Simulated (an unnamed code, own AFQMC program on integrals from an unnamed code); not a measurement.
# CuC3H9SO (singlet): AFQMC on the coupled-cluster ladder, def2-SVP

Aim: compute CuC3H9SO (singlet) with auxiliary-field quantum Monte Carlo on the same integrals as coupled cluster, and set the energies side by side.

Program: unnamed code, Gaussian basis, and an in-house AFQMC program on its integrals; all values are calculated. Level of theory: def2-SVP, frozen cores. These are calculated values, not measurements.

The runs, in order: CCSD(T) on RHF; PBE (unrestricted); CCSD(T) on RHF; r2SCAN (unrestricted); MP2 on RHF; PBE (unrestricted); PBE0 (unrestricted); r2SCAN (unrestricted); B3LYP (unrestricted); PBE0 (unrestricted); B3LYP (unrestricted); wB97M-V (unrestricted); B2PLYP (unrestricted); wB97M-V (unrestricted); B2PLYP (unrestricted); Phaseless AFQMC, CISD trial on RHF; UHF.

2 further runs of the same task are left out: 2 that didn't finish.

### Step 1. The system

The geometry is a PBE0/def2-SVP stationary point (not a proven minimum).

15 atoms, charge 0, spin multiplicity 1.

Atoms are counted from 1 here; the program's logs count them from 0.

Bond lengths: C1–O2 1.371 Å, C1–H7 1.117 Å, C1–H8 1.117 Å, C1–H9 1.113 Å, O2–Cu3 1.785 Å, Cu3–S4 2.175 Å, S4–C5 1.810 Å, S4–C6 1.810 Å, C5–H10 1.098 Å, C5–H11 1.099 Å, C5–H12 1.098 Å, C6–H13 1.098 Å, C6–H14 1.099 Å, C6–H15 1.098 Å. Angles: O2–C1–H7 114.6°, O2–C1–H8 114.6°, O2–C1–H9 110.8°, H7–C1–H8 105.4°, H7–C1–H9 105.2°, H8–C1–H9 105.2°, C1–O2–Cu3 126.3°, O2–Cu3–S4 175.8°, Cu3–S4–C5 105.6°, Cu3–S4–C6 105.6°, C5–S4–C6 100.7°, S4–C5–H10 106.7°, S4–C5–H11 109.7°, S4–C5–H12 111.1°, H10–C5–H11 109.3°, H10–C5–H12 109.3°, H11–C5–H12 110.6°, S4–C6–H13 111.1° and more.

### Step 2. CCSD(T) on RHF

Contents of in.yaml:

```yaml
crystal:
  periodic: [false, false, false]
  atoms:
    - {symbol: C, position_ang: [0.903178, -2.450809, 2.484355]}
    - {symbol: O, position_ang: [0.990229, -1.184872, 1.964973]}
    - {symbol: Cu, position_ang: [0.158018, -0.581005, 0.506420]}
    - {symbol: S, position_ang: [-0.785425, 0.297210, -1.245780]}
    - {symbol: C, position_ang: [0.562766, 1.017852, -2.215112]}
    - {symbol: C, position_ang: [-1.613460, 1.794317, -0.654524]}
    - {symbol: H, position_ang: [-0.123786, -2.754291, 2.801421]}
    - {symbol: H, position_ang: [1.253016, -3.260436, 1.799240]}
    - {symbol: H, position_ang: [1.532402, -2.547988, 3.397845]}
    - {symbol: H, position_ang: [1.175775, 0.181133, -2.575188]}
    - {symbol: H, position_ang: [0.149771, 1.563098, -3.075891]}
    - {symbol: H, position_ang: [1.182499, 1.682703, -1.598457]}
    - {symbol: H, position_ang: [-0.920969, 2.433253, -0.090096]}
    - {symbol: H, position_ang: [-2.038458, 2.343762, -1.506748]}
    - {symbol: H, position_ang: [-2.425535, 1.466072, 0.007532]}
basis:
  gaussian: {orbitals: def2-SVP}
magnetization: {spin_polarized: false}
correlation: {method: ccsd_t, electrons: outside_noble_gas, hamiltonian_folder: ham}
```

Launch:

```console
$ dft run in.yaml --threads 1 --pin off --events-out ev --progress --plain --max-ram 16896MiB --backend cuda --devices 0, --max-vram 18GiB
```

The log of the run (excerpt; [...] marks lines left out):

```text
Functional definition: HF
  name "HF"
  cite "Fock, Z. Phys. 61, 126 (1930) doi:10.1007/BF01340294"
  parent pbe
[...]
1543 factors; integrals over basis functions are off by at most 1.2e-3 eV
[...]
mean field -60671.93988694 eV, -2229.6526659271 hartree, gradient 2.3e-6 eV, S^2 0.000000; 0 other end points of the search recorded, 0 dependent functions left out
18 core orbitals not correlated: weight in the atoms' cores, before any rotation towards them, 1.000 or more for the frozen orbitals, at most 0.000 for the correlated occupied ones
reference -60671.93988694 eV, -2229.6526659271 hartree; 22, 22 occupied and 110, 110 virtual orbitals, 1543 factors
second order -29.78845825 eV of doubles, -0.00000000 eV of singles
cycle   1  -28.98921126 eV  change    8.0e-1 eV  update   2.1e-1
[...]
cycle  13  -30.38710916 eV  change   -2.9e-6 eV  update   2.8e-5
perturbative correction -1.05468483 eV, -0.0387589526 hartree
Total energy: -60703.38168093 eV, -2230.8081305443 hartree
```

It took 5.5 s on 1 × NVIDIA H100 80GB HBM3 with 1 thread of AMD EPYC 7R13 (Zen 3), shared host; peak host memory 0.81 GiB.

From the report: correlation -31.4418 eV; T1 0.021; largest double amplitude 0.02.

This run also writes the integrals to the folder ham.

### Step 3. PBE (unrestricted)

Edit in.yaml of step 2 so:

```diff
@@ -20,3 +20,4 @@
   gaussian: {orbitals: def2-SVP}
-magnetization: {spin_polarized: false}
-correlation: {method: ccsd_t, electrons: outside_noble_gas, hamiltonian_folder: ham}
+magnetization: {spin_polarized: true, initial_magnetization: 0}
+hamiltonian: {xc: {name: PBE}}
+output: {orbitals: {seedname: orbitals}}
```

Launch:

```console
$ dft run in.yaml --threads 1 --pin off --events-out ev --progress --plain --max-ram 5632MiB --backend cpu
```

The log of the run:

```text
Functional definition: PBE
  name "PBE"
  cite "Perdew, Burke & Ernzerhof, Phys. Rev. Lett. 77, 3865 (1996) doi:10.1103/PhysRevLett.77.3865"
  parent pbe
  parameter kappa = 0.804
  parameter beta = 0.06672455060314922
  exchange = pbe_x(kappa = kappa, mu = beta*pi^2/3)
  correlation = pbe_c(beta = beta)
1728 factors; their error is unknown
mean field evaluation 1: about -60731.4963 eV, gradient 6.3e1 eV
mean field evaluation 2: about -60504.2150 eV, gradient 2.2e2 eV
mean field evaluation 4: about -60746.7870 eV, gradient 3.1e1 eV
mean field evaluation 8: about -60749.5414 eV, gradient 3.1e-1 eV
mean field evaluation 16: about -60749.4639 eV, gradient 1.6e-3 eV
mean field -60749.46388530 eV, -2232.5016203190 hartree, gradient 2.8e-5 eV, S^2 0.000000; 0 other end points of the search recorded, 0 dependent functions left out
reference -60749.46394755 eV, -2232.5016226068 hartree; 40, 40 occupied and 110, 110 virtual orbitals, 1728 factors
Total energy: -60749.46394755 eV, -2232.5016226068 hartree
```

Run time: 8 s. Hardware: 1 thread of AMD EPYC 7R13 (Zen 3), shared host; peak memory 0.72 GiB.

From the report: ⟨S²⟩ of the determinant 0.000 (pure singlet: 0.00).

### Step 4. CCSD(T) on RHF

Edit in.yaml of step 3 so:

```diff
@@ -19,5 +19,4 @@
 basis:
-  gaussian: {orbitals: def2-SVP}
-magnetization: {spin_polarized: true, initial_magnetization: 0}
-hamiltonian: {xc: {name: PBE}}
-output: {orbitals: {seedname: orbitals}}
+  gaussian: {orbitals: def2-TZVPP}
+magnetization: {spin_polarized: false}
+correlation: {method: ccsd_t, electrons: outside_noble_gas}
```

Launch:

```console
$ dft run in.yaml --threads 1 --pin off --events-out ev --progress --plain --max-ram 16896MiB --backend cuda --devices 0, --max-vram 18GiB
```

The log of the run (excerpt; [...] marks lines left out):

```text
Functional definition: HF
  name "HF"
  cite "Fock, Z. Phys. 61, 126 (1930) doi:10.1007/BF01340294"
  parent pbe
[...]
2147 factors; integrals over basis functions are off by at most 9.6e-4 eV
[...]
mean field -60688.19238644 eV, -2230.2499342673 hartree, gradient 2.5e-6 eV, S^2 0.000000; 0 other end points of the search recorded, 0 dependent functions left out
18 core orbitals not correlated: weight in the atoms' cores, before any rotation towards them, 1.000 or more for the frozen orbitals, at most 0.000 for the correlated occupied ones
reference -60688.19238644 eV, -2230.2499342673 hartree; 22, 22 occupied and 316, 316 virtual orbitals, 2147 factors
second order -40.89285017 eV of doubles, -0.00000000 eV of singles
cycle   1  -38.17646956 eV  change     2.7e0 eV  update   2.5e-1
[...]
cycle  14  -40.16603317 eV  change   -8.8e-6 eV  update   1.7e-5
perturbative correction -1.77179479 eV, -0.0651122576 hartree
Total energy: -60730.13021440 eV, -2231.7911210184 hartree
```

Wall time 19 s (1 × NVIDIA H100 80GB HBM3 with 1 thread of AMD EPYC 7R13 (Zen 3), shared host); peak host memory 0.88 GiB.

From the report: correlation -41.9378 eV; T1 0.022; largest double amplitude 0.01.

### Step 5. r2SCAN (unrestricted)

Edit in.yaml of step 4 so:

```diff
@@ -19,4 +19,4 @@
 basis:
-  gaussian: {orbitals: def2-TZVPP}
-magnetization: {spin_polarized: false}
-correlation: {method: ccsd_t, electrons: outside_noble_gas}
+  gaussian: {orbitals: def2-SVP}
+magnetization: {spin_polarized: true, initial_magnetization: 0}
+hamiltonian: {xc: {name: r2SCAN}}
```

Launch:

```console
$ dft run in.yaml --threads 1 --pin off --events-out ev --progress --plain --max-ram 5632MiB --backend cpu
```

The log of the run:

```text
Functional definition: r2SCAN
  name "r2SCAN"
  cite "Furness, Kaplan, Ning, Perdew & Sun, J. Phys. Chem. Lett. 11, 8208 (2020) doi:10.1021/acs.jpclett.0c02405"
  cite "Furness, Kaplan, Ning, Perdew & Sun, J. Phys. Chem. Lett. 11, 9248 (2020) doi:10.1021/acs.jpclett.0c03077"
  parent r2scan
  parameter k0 = 0.174
  parameter k1 = 0.065
  parameter a1 = 4.9479
  exchange = r2scan_x(k0 = k0, k1 = k1, a1 = a1)
  correlation = r2scan_c
1728 factors; their error is unknown
mean field evaluation 1: about -60748.2848 eV, gradient 5.9e1 eV
mean field evaluation 2: about -60545.3358 eV, gradient 2.4e2 eV
mean field evaluation 4: about -60761.0006 eV, gradient 3.1e1 eV
mean field evaluation 8: about -60763.6484 eV, gradient 2.3e-1 eV
mean field evaluation 16: about -60763.5766 eV, gradient 1.1e-3 eV
mean field -60763.57658627 eV, -2233.0202525138 hartree, gradient 5.9e-6 eV, S^2 0.000000; 0 other end points of the search recorded, 0 dependent functions left out
reference -60763.57661413 eV, -2233.0202535378 hartree; 40, 40 occupied and 110, 110 virtual orbitals, 1728 factors
Total energy: -60763.57661413 eV, -2233.0202535378 hartree
```

Wall time 17 s (1 thread of AMD EPYC 7R13 (Zen 3), shared host); peak memory 0.72 GiB.

From the report: ⟨S²⟩ of the determinant 0.000 (pure singlet: 0.00).

### Step 6. MP2 on RHF

Edit in.yaml of step 5 so:

```diff
@@ -19,4 +19,4 @@
 basis:
-  gaussian: {orbitals: def2-SVP}
-magnetization: {spin_polarized: true, initial_magnetization: 0}
-hamiltonian: {xc: {name: r2SCAN}}
+  gaussian: {orbitals: "def2-QZVPP.json"}
+magnetization: {spin_polarized: false}
+correlation: {method: mp2, electrons: outside_noble_gas}
```

Launch:

```console
$ dft run in.yaml --threads 1 --pin off --events-out ev --progress --plain --max-ram 16896MiB --backend cuda --devices 0, --max-vram 18GiB
```

The log of the run:

```text
Functional definition: HF
  name "HF"
  cite "Fock, Z. Phys. 61, 126 (1930) doi:10.1007/BF01340294"
  parent pbe
  exchange = exact_x
  correlation = 0
4069 factors; integrals over basis functions are off by at most 7.1e-4 eV
mean field evaluation 1: about -60680.4596 eV, gradient 7.7e1 eV
mean field evaluation 2: about -60680.7550 eV, gradient 7.7e1 eV
mean field evaluation 4: about -60689.4688 eV, gradient 1.4e1 eV
mean field evaluation 8: about -60689.8662 eV, gradient 1.2e0 eV
mean field evaluation 16: about -60689.8742 eV, gradient 2.2e-6 eV
mean field -60689.87424829 eV, -2230.3117415502 hartree, gradient 2.4e-6 eV, S^2 0.000000; 0 other end points of the search recorded, 0 dependent functions left out
18 core orbitals not correlated: weight in the atoms' cores, before any rotation towards them, 1.000 or more for the frozen orbitals, at most 0.000 for the correlated occupied ones
reference -60689.87424829 eV, -2230.3117415502 hartree; 22, 22 occupied and 628, 628 virtual orbitals, 4069 factors
second order -43.67906656 eV of doubles, -0.00000000 eV of singles
Total energy: -60733.55331485 eV, -2231.9169176397 hartree
```

It took 7.5 s on 1 × NVIDIA H100 80GB HBM3 with 1 thread of AMD EPYC 7R13 (Zen 3), shared host; peak host memory 1.3 GiB.

### Step 7. PBE (unrestricted)

Edit in.yaml of step 6 so:

```diff
@@ -19,4 +19,5 @@
 basis:
-  gaussian: {orbitals: "def2-QZVPP.json"}
-magnetization: {spin_polarized: false}
-correlation: {method: mp2, electrons: outside_noble_gas}
+  gaussian: {orbitals: def2-TZVP}
+magnetization: {spin_polarized: true, initial_magnetization: 0}
+hamiltonian: {xc: {name: PBE}}
+output: {orbitals: {seedname: orbitals}}
```

Same command.

The log of the run:

```text
Functional definition: PBE
  name "PBE"
  cite "Perdew, Burke & Ernzerhof, Phys. Rev. Lett. 77, 3865 (1996) doi:10.1103/PhysRevLett.77.3865"
  parent pbe
  parameter kappa = 0.804
  parameter beta = 0.06672455060314922
  exchange = pbe_x(kappa = kappa, mu = beta*pi^2/3)
  correlation = pbe_c(beta = beta)
1801 factors; their error is unknown
mean field evaluation 1: about -60744.0665 eV, gradient 7.5e1 eV
mean field evaluation 2: about -60500.8458 eV, gradient 2.6e2 eV
mean field evaluation 4: about -60763.2778 eV, gradient 4.2e1 eV
mean field evaluation 8: about -60766.4931 eV, gradient 8.3e-1 eV
mean field evaluation 16: about -60766.4283 eV, gradient 5.4e-3 eV
mean field -60766.42833348 eV, -2233.1250522909 hartree, gradient 3.0e-5 eV, S^2 0.000000; 0 other end points of the search recorded, 0 dependent functions left out
reference -60766.42839546 eV, -2233.1250545686 hartree; 40, 40 occupied and 220, 220 virtual orbitals, 1801 factors
Total energy: -60766.42839546 eV, -2233.1250545686 hartree
```

Run time: 4 s. Hardware: 1 × NVIDIA H100 80GB HBM3 with 1 thread of AMD EPYC 7R13 (Zen 3), shared host; peak host memory 0.91 GiB.

From the report: ⟨S²⟩ of the determinant 0.000 (pure singlet: 0.00).

### Step 8. PBE0 (unrestricted)

Edit in.yaml of step 7 so:

```diff
@@ -19,5 +19,5 @@
 basis:
-  gaussian: {orbitals: def2-TZVP}
+  gaussian: {orbitals: def2-SVP}
 magnetization: {spin_polarized: true, initial_magnetization: 0}
-hamiltonian: {xc: {name: PBE}}
+hamiltonian: {xc: {name: PBE0}}
 output: {orbitals: {seedname: orbitals}}
```

Launch:

```console
$ dft run in.yaml --threads 1 --pin off --events-out ev --progress --plain --max-ram 5632MiB --backend cpu
```

The log of the run:

```text
Functional definition: PBE0
  name "PBE0"
  cite "Adamo & Barone, J. Chem. Phys. 110, 6158 (1999) doi:10.1063/1.478522"
  cite "Perdew, Burke & Ernzerhof, Phys. Rev. Lett. 77, 3865 (1996) doi:10.1103/PhysRevLett.77.3865"
  parent pbe
  parameter a = 0.25
  parameter kappa = 0.804
  parameter beta = 0.06672455060314922
  exchange = (1 - a)*pbe_x(kappa = kappa, mu = beta*pi^2/3) + a*exact_x
  correlation = pbe_c(beta = beta)
1543 factors; integrals over basis functions are off by at most 1.2e-3 eV
mean field evaluation 1: about -60738.4388 eV, gradient 5.4e1 eV
mean field evaluation 2: about -60609.0805 eV, gradient 2.0e2 eV
mean field evaluation 4: about -60749.9232 eV, gradient 1.6e1 eV
mean field evaluation 8: about -60750.6710 eV, gradient 4.4e-1 eV
mean field evaluation 16: about -60751.0266 eV, gradient 5.4e-4 eV
mean field -60751.02658514 eV, -2232.5590484791 hartree, gradient 3.0e-5 eV, S^2 0.000000; 0 other end points of the search recorded, 0 dependent functions left out
reference -60751.02663209 eV, -2232.5590502046 hartree; 40, 40 occupied and 110, 110 virtual orbitals, 1543 factors
Total energy: -60751.02663209 eV, -2232.5590502046 hartree
```

It took 12 s on 1 thread of AMD EPYC 7R13 (Zen 3), shared host; peak memory 0.72 GiB.

From the report: ⟨S²⟩ of the determinant 0.000 (pure singlet: 0.00).

### Step 9. r2SCAN (unrestricted)

Edit in.yaml of step 8 so:

```diff
@@ -19,5 +19,4 @@
 basis:
-  gaussian: {orbitals: def2-SVP}
+  gaussian: {orbitals: def2-TZVP}
 magnetization: {spin_polarized: true, initial_magnetization: 0}
-hamiltonian: {xc: {name: PBE0}}
-output: {orbitals: {seedname: orbitals}}
+hamiltonian: {xc: {name: r2SCAN}}
```

Launch:

```console
$ dft run in.yaml --threads 1 --pin off --events-out ev --progress --plain --max-ram 16896MiB --backend cuda --devices 0, --max-vram 18GiB
```

The log of the run:

```text
Functional definition: r2SCAN
  name "r2SCAN"
  cite "Furness, Kaplan, Ning, Perdew & Sun, J. Phys. Chem. Lett. 11, 8208 (2020) doi:10.1021/acs.jpclett.0c02405"
  cite "Furness, Kaplan, Ning, Perdew & Sun, J. Phys. Chem. Lett. 11, 9248 (2020) doi:10.1021/acs.jpclett.0c03077"
  parent r2scan
  parameter k0 = 0.174
  parameter k1 = 0.065
  parameter a1 = 4.9479
  exchange = r2scan_x(k0 = k0, k1 = k1, a1 = a1)
  correlation = r2scan_c
1801 factors; their error is unknown
mean field evaluation 1: about -60761.2752 eV, gradient 7.1e1 eV
mean field evaluation 2: about -60527.6145 eV, gradient 2.9e2 eV
mean field evaluation 4: about -60777.7482 eV, gradient 3.7e1 eV
mean field evaluation 8: about -60780.3504 eV, gradient 5.0e-1 eV
mean field evaluation 16: about -60780.2896 eV, gradient 8.0e-4 eV
mean field -60780.28961181 eV, -2233.6344448742 hartree, gradient 1.4e-5 eV, S^2 0.000000; 0 other end points of the search recorded, 0 dependent functions left out
reference -60780.28963464 eV, -2233.6344457131 hartree; 40, 40 occupied and 220, 220 virtual orbitals, 1801 factors
Total energy: -60780.28963464 eV, -2233.6344457131 hartree
```

Run time: 4.5 s. Hardware: 1 × NVIDIA H100 80GB HBM3 with 1 thread of AMD EPYC 7R13 (Zen 3), shared host; peak host memory 0.99 GiB.

From the report: ⟨S²⟩ of the determinant 0.000 (pure singlet: 0.00).

### Step 10. B3LYP (unrestricted)

Edit in.yaml of step 9 so:

```diff
@@ -19,4 +19,4 @@
 basis:
-  gaussian: {orbitals: def2-TZVP}
+  gaussian: {orbitals: def2-SVP}
 magnetization: {spin_polarized: true, initial_magnetization: 0}
-hamiltonian: {xc: {name: r2SCAN}}
+hamiltonian: {xc: {name: B3LYP}}
```

Launch:

```console
$ dft run in.yaml --threads 1 --pin off --events-out ev --progress --plain --max-ram 5632MiB --backend cpu
```

The log of the run (excerpt; [...] marks lines left out):

```text
Functional definition: B3LYP
  name "B3LYP"
  cite "Stephens, Devlin, Chabalowski & Frisch, J. Phys. Chem. 98, 11623 (1994) doi:10.1021/j100096a001"
  cite "Becke, Phys. Rev. A 38, 3098 (1988) doi:10.1103/PhysRevA.38.3098"
  cite "Lee, Yang & Parr, Phys. Rev. B 37, 785 (1988) doi:10.1103/PhysRevB.37.785"
  cite "Vosko, Wilk & Nusair, Can. J. Phys. 58, 1200 (1980) doi:10.1139/p80-159"
[...]
1543 factors; integrals over basis functions are off by at most 1.2e-3 eV
[...]
mean field -60769.51180158 eV, -2233.2383676534 hartree, gradient 3.4e-5 eV, S^2 0.000000; 0 other end points of the search recorded, 0 dependent functions left out
reference -60769.51213446 eV, -2233.2383798865 hartree; 40, 40 occupied and 110, 110 virtual orbitals, 1543 factors
Total energy: -60769.51213446 eV, -2233.2383798865 hartree
```

It took 12 s on 1 thread of AMD EPYC 7R13 (Zen 3), shared host; peak memory 0.72 GiB.

From the report: ⟨S²⟩ of the determinant 0.000 (pure singlet: 0.00).

### Step 11. PBE0 (unrestricted)

Edit in.yaml of step 10 so:

```diff
@@ -19,4 +19,5 @@
 basis:
-  gaussian: {orbitals: def2-SVP}
+  gaussian: {orbitals: def2-TZVP}
 magnetization: {spin_polarized: true, initial_magnetization: 0}
-hamiltonian: {xc: {name: B3LYP}}
+hamiltonian: {xc: {name: PBE0}}
+output: {orbitals: {seedname: orbitals}}
```

Launch:

```console
$ dft run in.yaml --threads 1 --pin off --events-out ev --progress --plain --max-ram 16896MiB --backend cuda --devices 0, --max-vram 18GiB
```

The log of the run:

```text
Functional definition: PBE0
  name "PBE0"
  cite "Adamo & Barone, J. Chem. Phys. 110, 6158 (1999) doi:10.1063/1.478522"
  cite "Perdew, Burke & Ernzerhof, Phys. Rev. Lett. 77, 3865 (1996) doi:10.1103/PhysRevLett.77.3865"
  parent pbe
  parameter a = 0.25
  parameter kappa = 0.804
  parameter beta = 0.06672455060314922
  exchange = (1 - a)*pbe_x(kappa = kappa, mu = beta*pi^2/3) + a*exact_x
  correlation = pbe_c(beta = beta)
1900 factors; their error is unknown
mean field evaluation 1: about -60752.5524 eV, gradient 6.5e1 eV
mean field evaluation 2: about -60576.8970 eV, gradient 2.8e2 eV
mean field evaluation 4: about -60766.4623 eV, gradient 2.3e1 eV
mean field evaluation 8: about -60767.4987 eV, gradient 1.6e-1 eV
mean field evaluation 16: about -60767.5467 eV, gradient 9.4e-4 eV
mean field -60767.54672141 eV, -2233.1661522891 hartree, gradient 2.3e-5 eV, S^2 0.000000; 0 other end points of the search recorded, 0 dependent functions left out
reference -60767.54676685 eV, -2233.1661539593 hartree; 40, 40 occupied and 220, 220 virtual orbitals, 1900 factors
Total energy: -60767.54676685 eV, -2233.1661539593 hartree
```

Run time: 8 s. Hardware: 1 × NVIDIA H100 80GB HBM3 with 1 thread of AMD EPYC 7R13 (Zen 3), shared host; peak host memory 0.93 GiB.

From the report: ⟨S²⟩ of the determinant 0.000 (pure singlet: 0.00).

### Step 12. B3LYP (unrestricted)

Edit in.yaml of step 11 so:

```diff
@@ -21,3 +21,2 @@
 magnetization: {spin_polarized: true, initial_magnetization: 0}
-hamiltonian: {xc: {name: PBE0}}
-output: {orbitals: {seedname: orbitals}}
+hamiltonian: {xc: {name: B3LYP}}
```

Launched as before.

The log of the run (excerpt; [...] marks lines left out):

```text
Functional definition: B3LYP
  name "B3LYP"
  cite "Stephens, Devlin, Chabalowski & Frisch, J. Phys. Chem. 98, 11623 (1994) doi:10.1021/j100096a001"
  cite "Becke, Phys. Rev. A 38, 3098 (1988) doi:10.1103/PhysRevA.38.3098"
  cite "Lee, Yang & Parr, Phys. Rev. B 37, 785 (1988) doi:10.1103/PhysRevB.37.785"
  cite "Vosko, Wilk & Nusair, Can. J. Phys. 58, 1200 (1980) doi:10.1139/p80-159"
[...]
1900 factors; their error is unknown
[...]
mean field -60786.38907474 eV, -2233.8585960024 hartree, gradient 5.3e-5 eV, S^2 0.000000; 0 other end points of the search recorded, 0 dependent functions left out
reference -60786.38942803 eV, -2233.8586089855 hartree; 40, 40 occupied and 220, 220 virtual orbitals, 1900 factors
Total energy: -60786.38942803 eV, -2233.8586089855 hartree
```

Run time: 5.5 s. Hardware: 1 × NVIDIA H100 80GB HBM3 with 1 thread of AMD EPYC 7R13 (Zen 3), shared host; peak host memory 0.92 GiB.

From the report: ⟨S²⟩ of the determinant 0.000 (pure singlet: 0.00).

### Step 13. wB97M-V (unrestricted)

Edit in.yaml of step 12 so:

```diff
@@ -21,2 +21,3 @@
 magnetization: {spin_polarized: true, initial_magnetization: 0}
-hamiltonian: {xc: {name: B3LYP}}
+hamiltonian: {xc: {name: wB97M-V}}
+output: {orbitals: {seedname: orbitals}}
```

The command is unchanged.

The log of the run (excerpt; [...] marks lines left out):

```text
Functional definition: wB97M-V
  name "wB97M-V"
  cite "Mardirossian & Head-Gordon, J. Chem. Phys. 144, 214110 (2016) doi:10.1063/1.4952647"
  cite "Becke, J. Chem. Phys. 107, 8554 (1997) doi:10.1063/1.475007"
  cite "Vydrov & Van Voorhis, J. Chem. Phys. 133, 244103 (2010) doi:10.1063/1.3521275"
  # Of w^i u^j: cxij and so on, Table III.
[...]
  gx(w, u) = 1 - cx + cx01*u + cx10*w
  gss(w, u) = css00 + css04*u^4 + css10*w + css20*w^2 + css43*w^4*u^3
  gos(w, u) = cos00 + cos10*w + (cos20 + cos21*u)*w^2 + (cos60 + cos61*u)*w^6
[...]
      + integral(e_c_pw_mod_opposite_spin*gos(b97_w_opposite, b97_u_opposite)) + vv10(b, c)
1882 factors; their error is unknown
454 factors; integrals over basis functions are off by at most 9.9e-6 eV
[...]
mean field -60778.41088150 eV, -2233.5654028087 hartree, gradient 7.3e-5 eV, S^2 0.000000; 0 other end points of the search recorded, 0 dependent functions left out
reference -60778.41095148 eV, -2233.5654053802 hartree; 40, 40 occupied and 220, 220 virtual orbitals, 1882 factors
Total energy: -60778.41095148 eV, -2233.5654053802 hartree
```

Run time: 13 s. Hardware: 1 × NVIDIA H100 80GB HBM3 with 1 thread of AMD EPYC 7R13 (Zen 3), shared host; peak host memory 1.2 GiB.

From the report: ⟨S²⟩ of the determinant 0.000 (pure singlet: 0.00).

(Part 1 of 2 ends here.)
